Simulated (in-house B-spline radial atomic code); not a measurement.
# No⁹⁺: excited configurations

How much energy does it take to promote electrons of No⁹⁺ to other shells? Each configuration is solved by itself and compared with the reference.

Program: in-house B-spline radial atomic code version 1. Level of theory: Dirac-Hartree-Fock, average of configuration, Fermi nucleus, basis-set limit. These are calculated values, not measurements, unless marked.

**1. The atom as given**

| Property | Result |
| --- | --- |
| element | nobelium (Z = 102) |
| charge | +9 |
| electrons | 93 |
| configuration | [Rn] 5f7 |
| Hamiltonian | Dirac-Coulomb |
| nucleus | Fermi, rms radius 5.899 fm |

The outer shells:

[Rn] 5f7
```
[Rn] core
5f [↑ ][↑ ][↑ ][↑ ][↑ ][↑ ][↑ ]
```

The boxes draw the filling by Hund's rule, which heavy ions in jj coupling don't follow; these runs average over all states of the configuration.

Input settings:

```ini
Z = 102
electrons = 93.0
configuration = [Rn] 5f7
hamiltonian = dirac
method = hf
spin_polarised = False
nucleus = fermi
rms_radius = 5.8989240695087215
mass_number = 259
atomic_mass = 259.100998364
speed_of_light = 137.035999084
```

This reference run was done before. Its total energy is -36719.308223 hartree, and its levels are (the highest eight at most):

| orbital | occupation | energy (eV) | <r> (bohr) |
| --- | --- | --- | --- |
| 5p3/2 | 4 | -473.98 | 0.6367 |
| 5d3/2 | 4 | -338.48 | 0.6872 |
| 5d5/2 | 6 | -320.85 | 0.7115 |
| 6s1/2 | 2 | -218.92 | 1.114 |
| 6p1/2 | 2 | -184.51 | 1.182 |
| 5f5/2 | 3 | -169.64 | 0.8539 |
| 5f7/2 | 4 | -166.50 | 0.8689 |
| 6p3/2 | 4 | -157.31 | 1.340 |

**2. Run with [Xe] 4f13 5d10 5f7 6s2 6p6 8p1**

Changes to the settings of step 1:

```diff
@@ -2,3 +2,3 @@
 electrons = 93.0
-configuration = [Rn] 5f7
+configuration = [Xe] 4f13 5d10 5f7 6s2 6p6 8p1
 hamiltonian = dirac
```

The program writes no log. Results of the run, from its result record (rounded, main fields):

```text
status: converged
iterations: 10
energy [hartree]: {"total": -36691.3870351, "kinetic": 47908.9352445, "nuclear": -96852.3556308, "coulomb": 12803.5394022, "exact_exchange": -551.506051012}
breit [hartree]: {"gaunt": 61.69904, "retardation": -6.41082, "frequency_dependence": -1.660511}
qed [hartree]: {"self_energy": 54.03145, "uehling": -16.03157, "wichmann_kroll": 0.9477244}
recoil [hartree]: 0.0415555
total_with_corrections [hartree]: -36598.7701628
orbitals [hartree, bohr; first row names the columns]:
  - ["name", "occ", "eps", "<r>"]
  - ["1s1/2", 2.0, -5534.5147, 0.01162]
  - ["2s1/2", 2.0, -1090.8597, 0.047832]
  - ["2p1/2", 2.0, -1055.3496, 0.038109]
  - ["2p3/2", 4.0, -816.8325, 0.049767]
  - ["3s1/2", 2.0, -293.62691, 0.12523]
  - ["3p1/2", 2.0, -277.30955, 0.11693]
  - ["3p3/2", 4.0, -220.38791, 0.13764]
  - ["3d3/2", 4.0, -195.31442, 0.11813]
  - ["3d5/2", 6.0, -184.63236, 0.12404]
  - ["4s1/2", 2.0, -86.50127, 0.26916]
  - ["4p1/2", 2.0, -78.844595, 0.26591]
  - ["4p3/2", 4.0, -62.959299, 0.30369]
  - ["4d3/2", 4.0, -50.971478, 0.29678]
  - ["4d5/2", 6.0, -48.161657, 0.30757]
  - ["5s1/2", 2.0, -25.936422, 0.54232]
  - ["5p1/2", 2.0, -22.610234, 0.55628]
  - ["5p3/2", 4.0, -18.314635, 0.6298]
  - ["4f5/2", 5.5714, -32.515365, 0.28876]
  - ["4f7/2", 7.4286, -31.732323, 0.29382]
  - ["5d3/2", 4.0, -13.281425, 0.67653]
  - ["5d5/2", 6.0, -12.608514, 0.69999]
  - ["5f5/2", 3.0, -6.942601, 0.82439]
  - ["5f7/2", 4.0, -6.8165685, 0.83825]
  - ["6s1/2", 2.0, -8.5870973, 1.0922]
  - ["6p1/2", 2.0, -7.2853597, 1.1546]
  - ["6p3/2", 4.0, -6.2227343, 1.3049]
  - ["8p1/2", 0.33333, -2.0666751, 3.6067]
  - ["8p3/2", 0.66667, -1.926257, 3.8729]
sum_r [bohr^k]: {"-1": 949.8857, "1": 42.70059, "2": 46.55442}
energy_minus_base [hartree]: 27.9211876
energy_minus_base_with_corrections [hartree]: 27.9337059
```

It took 2.9 s on 1 thread, shared host.

energy_minus_base is the energy less that of the reference run.

**3. [Xe] 4f14 5d9 5f7 6s2 6p6 10d1**

Changes to the settings of step 2:

```diff
@@ -2,3 +2,3 @@
 electrons = 93.0
-configuration = [Xe] 4f13 5d10 5f7 6s2 6p6 8p1
+configuration = [Xe] 4f14 5d9 5f7 6s2 6p6 10d1
 hamiltonian = dirac
```

Result record:

```text
status: converged
iterations: 10
energy [hartree]: {"total": -36708.2563948, "kinetic": 47921.2913732, "nuclear": -96924.2330991, "coulomb": 12848.4524216, "exact_exchange": -553.767090489}
breit [hartree]: {"gaunt": 61.68329, "retardation": -6.406467, "frequency_dependence": -1.659251}
qed [hartree]: {"self_energy": 54.02237, "uehling": -16.02991, "wichmann_kroll": 0.9476256}
recoil [hartree]: 0.04154693
total_with_corrections [hartree]: -36615.6571989
orbitals [hartree, bohr; first row names the columns]:
  - ["name", "occ", "eps", "<r>"]
  - ["1s1/2", 2.0, -5533.7843, 0.01162]
  - ["2s1/2", 2.0, -1090.0365, 0.047829]
  - ["2p1/2", 2.0, -1054.5504, 0.038107]
  - ["2p3/2", 4.0, -816.0014, 0.049763]
  - ["3s1/2", 2.0, -292.68478, 0.12523]
  - ["3p1/2", 2.0, -276.3765, 0.11693]
  - ["3p3/2", 4.0, -219.45946, 0.13767]
  - ["3d3/2", 4.0, -194.39466, 0.11816]
  - ["3d5/2", 6.0, -183.70978, 0.12408]
  - ["4s1/2", 2.0, -85.82949, 0.26975]
  - ["4p1/2", 2.0, -78.175039, 0.26657]
  - ["4p3/2", 4.0, -62.395806, 0.30466]
  - ["4d3/2", 4.0, -50.409718, 0.29833]
  - ["4d5/2", 6.0, -47.626363, 0.30929]
  - ["5s1/2", 2.0, -25.787487, 0.54525]
  - ["5p1/2", 2.0, -22.460415, 0.55966]
  - ["5p3/2", 4.0, -18.234226, 0.63396]
  - ["4f5/2", 6.0, -31.858114, 0.29106]
  - ["4f7/2", 8.0, -31.085665, 0.29624]
  - ["5d3/2", 3.6, -13.275686, 0.68207]
  - ["5d5/2", 5.4, -12.619482, 0.70559]
  - ["5f5/2", 3.0, -6.9831197, 0.83606]
  - ["5f7/2", 4.0, -6.8615263, 0.8499]
  - ["6s1/2", 2.0, -8.6963771, 1.097]
  - ["6p1/2", 2.0, -7.400076, 1.1599]
  - ["6p3/2", 4.0, -6.3445957, 1.3093]
  - ["10d3/2", 0.4, -0.87065586, 8.3782]
  - ["10d5/2", 0.6, -0.86108559, 8.4741]
sum_r [bohr^k]: {"-1": 950.5903, "1": 47.20875, "2": 109.9683}
energy_minus_base [hartree]: 11.0518279
energy_minus_base_with_corrections [hartree]: 11.0466699
```

Run time: 3.2 s. Hardware: 1 thread, shared host.

**4. [Rn] 5f6 7d1**

Changes to the settings of step 3:

```diff
@@ -2,3 +2,3 @@
 electrons = 93.0
-configuration = [Xe] 4f14 5d9 5f7 6s2 6p6 10d1
+configuration = [Rn] 5f6 7d1
 hamiltonian = dirac
```

Result record:

```text
status: converged
iterations: 10
energy [hartree]: {"total": -36715.6520242, "kinetic": 47928.9501989, "nuclear": -96972.419268, "coulomb": 12882.9176434, "exact_exchange": -555.100598516}
breit [hartree]: {"gaunt": 61.70037, "retardation": -6.409171, "frequency_dependence": -1.659249}
qed [hartree]: {"self_energy": 54.02144, "uehling": -16.02943, "wichmann_kroll": 0.9475974}
recoil [hartree]: 0.04154455
total_with_corrections [hartree]: -36623.0389286
orbitals [hartree, bohr; first row names the columns]:
  - ["name", "occ", "eps", "<r>"]
  - ["1s1/2", 2.0, -5533.3055, 0.01162]
  - ["2s1/2", 2.0, -1089.5758, 0.04783]
  - ["2p1/2", 2.0, -1054.0834, 0.038108]
  - ["2p3/2", 4.0, -815.54389, 0.049765]
  - ["3s1/2", 2.0, -292.28253, 0.12524]
  - ["3p1/2", 2.0, -275.96951, 0.11694]
  - ["3p3/2", 4.0, -219.0601, 0.13768]
  - ["3d3/2", 4.0, -193.98772, 0.11816]
  - ["3d5/2", 6.0, -183.30574, 0.12408]
  - ["4s1/2", 2.0, -85.450015, 0.26976]
  - ["4p1/2", 2.0, -77.796714, 0.26658]
  - ["4p3/2", 4.0, -62.018266, 0.3047]
  - ["4d3/2", 4.0, -50.037358, 0.29806]
  - ["4d5/2", 6.0, -47.25471, 0.30899]
  - ["5s1/2", 2.0, -25.471027, 0.54593]
  - ["5p1/2", 2.0, -22.159809, 0.56047]
  - ["5p3/2", 4.0, -17.949715, 0.63491]
  - ["4f5/2", 6.0, -31.476713, 0.29119]
  - ["4f7/2", 8.0, -30.70457, 0.29637]
  - ["5d3/2", 4.0, -12.942959, 0.68382]
  - ["5d5/2", 6.0, -12.288657, 0.70762]
  - ["6s1/2", 2.0, -8.4401224, 1.1004]
  - ["6p1/2", 2.0, -7.1498225, 1.1639]
  - ["6p3/2", 4.0, -6.1050033, 1.3145]
  - ["5f5/2", 2.5714, -6.7129095, 0.83995]
  - ["5f7/2", 3.4286, -6.5937167, 0.85398]
  - ["7d3/2", 0.4, -2.4538962, 2.8676]
  - ["7d5/2", 0.6, -2.4078359, 2.927]
sum_r [bohr^k]: {"-1": 951.0627, "1": 41.6134, "2": 39.90833}
energy_minus_base [hartree]: 3.65619853
energy_minus_base_with_corrections [hartree]: 3.66494017
```

It took 2.8 s on 1 thread, shared host.

**5. Configuration [Xe] 4f14 5d10 5f7 6s2 6p5 10d1**

Changes to the settings of step 4:

```diff
@@ -2,3 +2,3 @@
 electrons = 93.0
-configuration = [Rn] 5f6 7d1
+configuration = [Xe] 4f14 5d10 5f7 6s2 6p5 10d1
 hamiltonian = dirac
```

Result record:

```text
status: converged
iterations: 10
energy [hartree]: {"total": -36714.0788517, "kinetic": 47925.112122, "nuclear": -96964.0791603, "coulomb": 12879.9032346, "exact_exchange": -555.01504809}
breit [hartree]: {"gaunt": 61.68238, "retardation": -6.406587, "frequency_dependence": -1.658338}
qed [hartree]: {"self_energy": 54.01767, "uehling": -16.02884, "wichmann_kroll": 0.9475561}
recoil [hartree]: 0.04153808
total_with_corrections [hartree]: -36621.4834819
orbitals [hartree, bohr; first row names the columns]:
  - ["name", "occ", "eps", "<r>"]
  - ["1s1/2", 2.0, -5533.3734, 0.01162]
  - ["2s1/2", 2.0, -1089.6043, 0.047829]
  - ["2p1/2", 2.0, -1054.1192, 0.038107]
  - ["2p3/2", 4.0, -815.56951, 0.049764]
  - ["3s1/2", 2.0, -292.27583, 0.12524]
  - ["3p1/2", 2.0, -275.96438, 0.11694]
  - ["3p3/2", 4.0, -219.05304, 0.13768]
  - ["3d3/2", 4.0, -193.98592, 0.11816]
  - ["3d5/2", 6.0, -183.3025, 0.12408]
  - ["4s1/2", 2.0, -85.447459, 0.26979]
  - ["4p1/2", 2.0, -77.793549, 0.26662]
  - ["4p3/2", 4.0, -62.018442, 0.30475]
  - ["4d3/2", 4.0, -50.040047, 0.2981]
  - ["4d5/2", 6.0, -47.258039, 0.30904]
  - ["5s1/2", 2.0, -25.489176, 0.54665]
  - ["5p1/2", 2.0, -22.183739, 0.56192]
  - ["5p3/2", 4.0, -17.990939, 0.6373]
  - ["4f5/2", 6.0, -31.481952, 0.29124]
  - ["4f7/2", 8.0, -30.710112, 0.29643]
  - ["5d3/2", 4.0, -13.010581, 0.68575]
  - ["5d5/2", 6.0, -12.362226, 0.70996]
  - ["5f5/2", 3.0, -6.7893163, 0.84693]
  - ["5f7/2", 4.0, -6.6736763, 0.86138]
  - ["6s1/2", 2.0, -8.5101682, 1.1046]
  - ["6p1/2", 1.6667, -7.2732343, 1.1699]
  - ["6p3/2", 3.3333, -6.2516476, 1.3213]
  - ["10d3/2", 0.4, -0.86717246, 8.4113]
  - ["10d5/2", 0.6, -0.85769465, 8.507]
sum_r [bohr^k]: {"-1": 950.9809, "1": 46.89099, "2": 109.8368}
energy_minus_base [hartree]: 5.22937094
energy_minus_base_with_corrections [hartree]: 5.22038686
```

It took 3.2 s on 1 thread, shared host.

**6. Configuration [Rn] 5f6 7f1**

Changes to the settings of step 5:

```diff
@@ -2,3 +2,3 @@
 electrons = 93.0
-configuration = [Xe] 4f14 5d10 5f7 6s2 6p5 10d1
+configuration = [Rn] 5f6 7f1
 hamiltonian = dirac
```

Result record:

```text
status: converged
iterations: 10
energy [hartree]: {"total": -36714.9961364, "kinetic": 47928.2589331, "nuclear": -96964.6407903, "coulomb": 12876.4556434, "exact_exchange": -555.069922567}
breit [hartree]: {"gaunt": 61.69918, "retardation": -6.408973, "frequency_dependence": -1.65924}
qed [hartree]: {"self_energy": 54.02146, "uehling": -16.02946, "wichmann_kroll": 0.9475989}
recoil [hartree]: 0.04154374
total_with_corrections [hartree]: -36622.3840235
orbitals [hartree, bohr; first row names the columns]:
  - ["name", "occ", "eps", "<r>"]
  - ["1s1/2", 2.0, -5533.382, 0.01162]
  - ["2s1/2", 2.0, -1089.6509, 0.04783]
  - ["2p1/2", 2.0, -1054.1589, 0.038108]
  - ["2p3/2", 4.0, -815.6187, 0.049765]
  - ["3s1/2", 2.0, -292.35354, 0.12524]
  - ["3p1/2", 2.0, -276.04085, 0.11694]
  - ["3p3/2", 4.0, -219.13095, 0.13768]
  - ["3d3/2", 4.0, -194.05908, 0.11816]
  - ["3d5/2", 6.0, -183.37691, 0.12408]
  - ["4s1/2", 2.0, -85.519988, 0.26976]
  - ["4p1/2", 2.0, -77.866638, 0.26658]
  - ["4p3/2", 4.0, -62.088234, 0.3047]
  - ["4d3/2", 4.0, -50.107083, 0.29806]
  - ["4d5/2", 6.0, -47.32441, 0.30899]
  - ["5s1/2", 2.0, -25.539903, 0.54594]
  - ["5p1/2", 2.0, -22.228632, 0.56049]
  - ["5p3/2", 4.0, -18.018717, 0.63491]
  - ["4f5/2", 6.0, -31.546886, 0.29119]
  - ["4f7/2", 8.0, -30.774742, 0.29637]
  - ["5d3/2", 4.0, -13.011834, 0.6838]
  - ["5d5/2", 6.0, -12.357456, 0.70758]
  - ["6s1/2", 2.0, -8.5045306, 1.1001]
  - ["6p1/2", 2.0, -7.2130161, 1.1638]
  - ["6p3/2", 4.0, -6.1673263, 1.3143]
  - ["5f5/2", 2.5714, -6.78195, 0.83919]
  - ["5f7/2", 3.4286, -6.6627033, 0.85317]
  - ["7f5/2", 0.42857, -1.7750106, 3.6923]
  - ["7f7/2", 0.57143, -1.7665534, 3.715]
sum_r [bohr^k]: {"-1": 950.9865, "1": 42.40881, "2": 45.94879}
energy_minus_base [hartree]: 4.31208629
energy_minus_base_with_corrections [hartree]: 4.31984522
```

Run time: 2.8 s. Hardware: 1 thread, shared host.

**7. Configuration [Xe] 4f14 5d9 5f7 6s2 6p6 6g1**

Changes to the settings of step 6:

```diff
@@ -2,3 +2,3 @@
 electrons = 93.0
-configuration = [Rn] 5f6 7f1
+configuration = [Xe] 4f14 5d9 5f7 6s2 6p6 6g1
 hamiltonian = dirac
```

Result record:

```text
status: converged
iterations: 10
energy [hartree]: {"total": -36708.9628437, "kinetic": 47921.8827235, "nuclear": -96944.9679959, "coulomb": 12867.9295496, "exact_exchange": -553.807120876}
breit [hartree]: {"gaunt": 61.68181, "retardation": -6.406243, "frequency_dependence": -1.659213}
qed [hartree]: {"self_energy": 54.02214, "uehling": -16.02987, "wichmann_kroll": 0.9476229}
recoil [hartree]: 0.04154792
total_with_corrections [hartree]: -36616.3650538
orbitals [hartree, bohr; first row names the columns]:
  - ["name", "occ", "eps", "<r>"]
  - ["1s1/2", 2.0, -5533.5803, 0.01162]
  - ["2s1/2", 2.0, -1089.8307, 0.047829]
  - ["2p1/2", 2.0, -1054.345, 0.038107]
  - ["2p3/2", 4.0, -815.79546, 0.049763]
  - ["3s1/2", 2.0, -292.47558, 0.12523]
  - ["3p1/2", 2.0, -276.16765, 0.11693]
  - ["3p3/2", 4.0, -219.24974, 0.13767]
  - ["3d3/2", 4.0, -194.18577, 0.11816]
  - ["3d5/2", 6.0, -183.50063, 0.12408]
  - ["4s1/2", 2.0, -85.615045, 0.26975]
  - ["4p1/2", 2.0, -77.960772, 0.26657]
  - ["4p3/2", 4.0, -62.180547, 0.30466]
  - ["4d3/2", 4.0, -50.194846, 0.29832]
  - ["4d5/2", 6.0, -47.411208, 0.30928]
  - ["5s1/2", 2.0, -25.56868, 0.54528]
  - ["5p1/2", 2.0, -22.241956, 0.5597]
  - ["5p3/2", 4.0, -18.01642, 0.63406]
  - ["4f5/2", 6.0, -31.643797, 0.29105]
  - ["4f7/2", 8.0, -30.871205, 0.29622]
  - ["5d3/2", 3.6, -13.059451, 0.68231]
  - ["5d5/2", 5.4, -12.403649, 0.7059]
  - ["5f5/2", 3.0, -6.7726848, 0.83755]
  - ["5f7/2", 4.0, -6.6514684, 0.85151]
  - ["6s1/2", 2.0, -8.4915198, 1.0989]
  - ["6p1/2", 2.0, -7.1990431, 1.1625]
  - ["6p3/2", 4.0, -6.150685, 1.3135]
  - ["6g7/2", 0.44444, -1.5727315, 3.508]
  - ["6g9/2", 0.55556, -1.57302, 3.5131]
sum_r [bohr^k]: {"-1": 950.7936, "1": 42.32309, "2": 45.41229}
energy_minus_base [hartree]: 10.345379
energy_minus_base_with_corrections [hartree]: 10.3388149
```

Wall time 3.2 s (1 thread, shared host).

Radial density 4πr²n(r) and radial functions P(r) = rR(r):

| r (bohr) | 4πr²n | 5d5/2 | 5f7/2 | 6g9/2 |
| --- | --- | --- | --- | --- |
| 0.00163 | 69.93 | 0.0001 | 0.0000 | 0.0000 |
| 0.00260 | 107.6 | 0.0004 | 0.0000 | 0.0000 |
| 0.00416 | 147.2 | 0.0015 | 0.0000 | 0.0000 |
| 0.00666 | 169.1 | 0.0054 | 0.0001 | 0.0000 |
| 0.0107 | 157.8 | 0.0186 | 0.0003 | 0.0000 |
| 0.0171 | 147.0 | 0.0587 | 0.0019 | 0.0000 |
| 0.0273 | 186.0 | 0.1631 | 0.0093 | 0.0000 |
| 0.0437 | 193.5 | 0.3690 | 0.0410 | 0.0002 |
| 0.0699 | 168.5 | 0.5736 | 0.1474 | 0.0012 |
| 0.112 | 197.4 | 0.3469 | 0.3940 | 0.0064 |
| 0.179 | 131.5 | -0.5087 | 0.6562 | 0.0274 |
| 0.286 | 139.7 | -0.6649 | 0.4084 | 0.0872 |
| 0.458 | 57.23 | 0.7722 | -0.5768 | 0.2071 |
| 0.733 | 40.39 | 1.3560 | -1.2142 | 0.3633 |
| 1.17 | 16.40 | 0.4967 | -0.7719 | 0.4672 |
| 1.88 | 2.080 | 0.0430 | -0.1728 | 0.2734 |
| 3.00 | 0.1758 | 0.0006 | -0.0089 | -0.4043 |
| 4.80 | 0.2269 | 0.0000 | 0.0000 | -0.4765 |
| 7.68 | 0.002690 | 0.0000 | 0.0000 | -0.0519 |
| 12.3 | 5.274e-08 | 0.0000 | 0.0000 | -0.0002 |

Clear maxima of the radial density (full grid of the record): 0.0067, 0.035, 0.11, 0.23, 3.8 bohr.

**8. All configurations in order**

| net move | configuration | energy above the reference (eV) | with Breit, QED, recoil (eV) | largest <r> (bohr) |
| --- | --- | --- | --- | --- |
| 5f → 7d | [Rn] 5f6 7d1 | 99.490 | 99.728 | 2.93 |
| 5f → 7f | [Rn] 5f6 7f1 | 117.34 | 117.55 | 3.72 |
| 6p → 10d | [Xe] 4f14 5d10 5f7 6s2 6p5 10d1 | 142.30 | 142.05 | 8.51 |
| 5d → 6g | [Xe] 4f14 5d9 5f7 6s2 6p6 6g1 | 281.51 | 281.33 | 3.51 |
| 5d → 10d | [Xe] 4f14 5d9 5f7 6s2 6p6 10d1 | 300.74 | 300.60 | 8.47 |
| 4f → 8p | [Xe] 4f13 5d10 5f7 6s2 6p6 8p1 | 759.77 | 760.11 | 3.87 |

Quantum defects of the promoted electron, δ = n − ζ/√(−2ε) with ζ = 10 and ε its orbital energy in hartree:

| promotion | δ |
| --- | --- |
| 5f → 7d | 2.460 |
| 5f → 7f | 1.685 |
| 6p → 10d | 2.382 |
| 5d → 10d | 2.397 |
| 4f → 8p | 2.966 |

The energies run from 99.490 eV (5f → 7d) to 759.77 eV (4f → 8p). Koopmans' estimate of the ionisation threshold is 157.31 eV; 3 configurations exceed it by over 2 % and could autoionise. Two partly filled shells share a symmetry and can mix in the average, which may lower the energy, for: 5f → 7f; 5d → 10d; 4f → 8p. These are averages over configurations, without correlation, not spectroscopic levels.
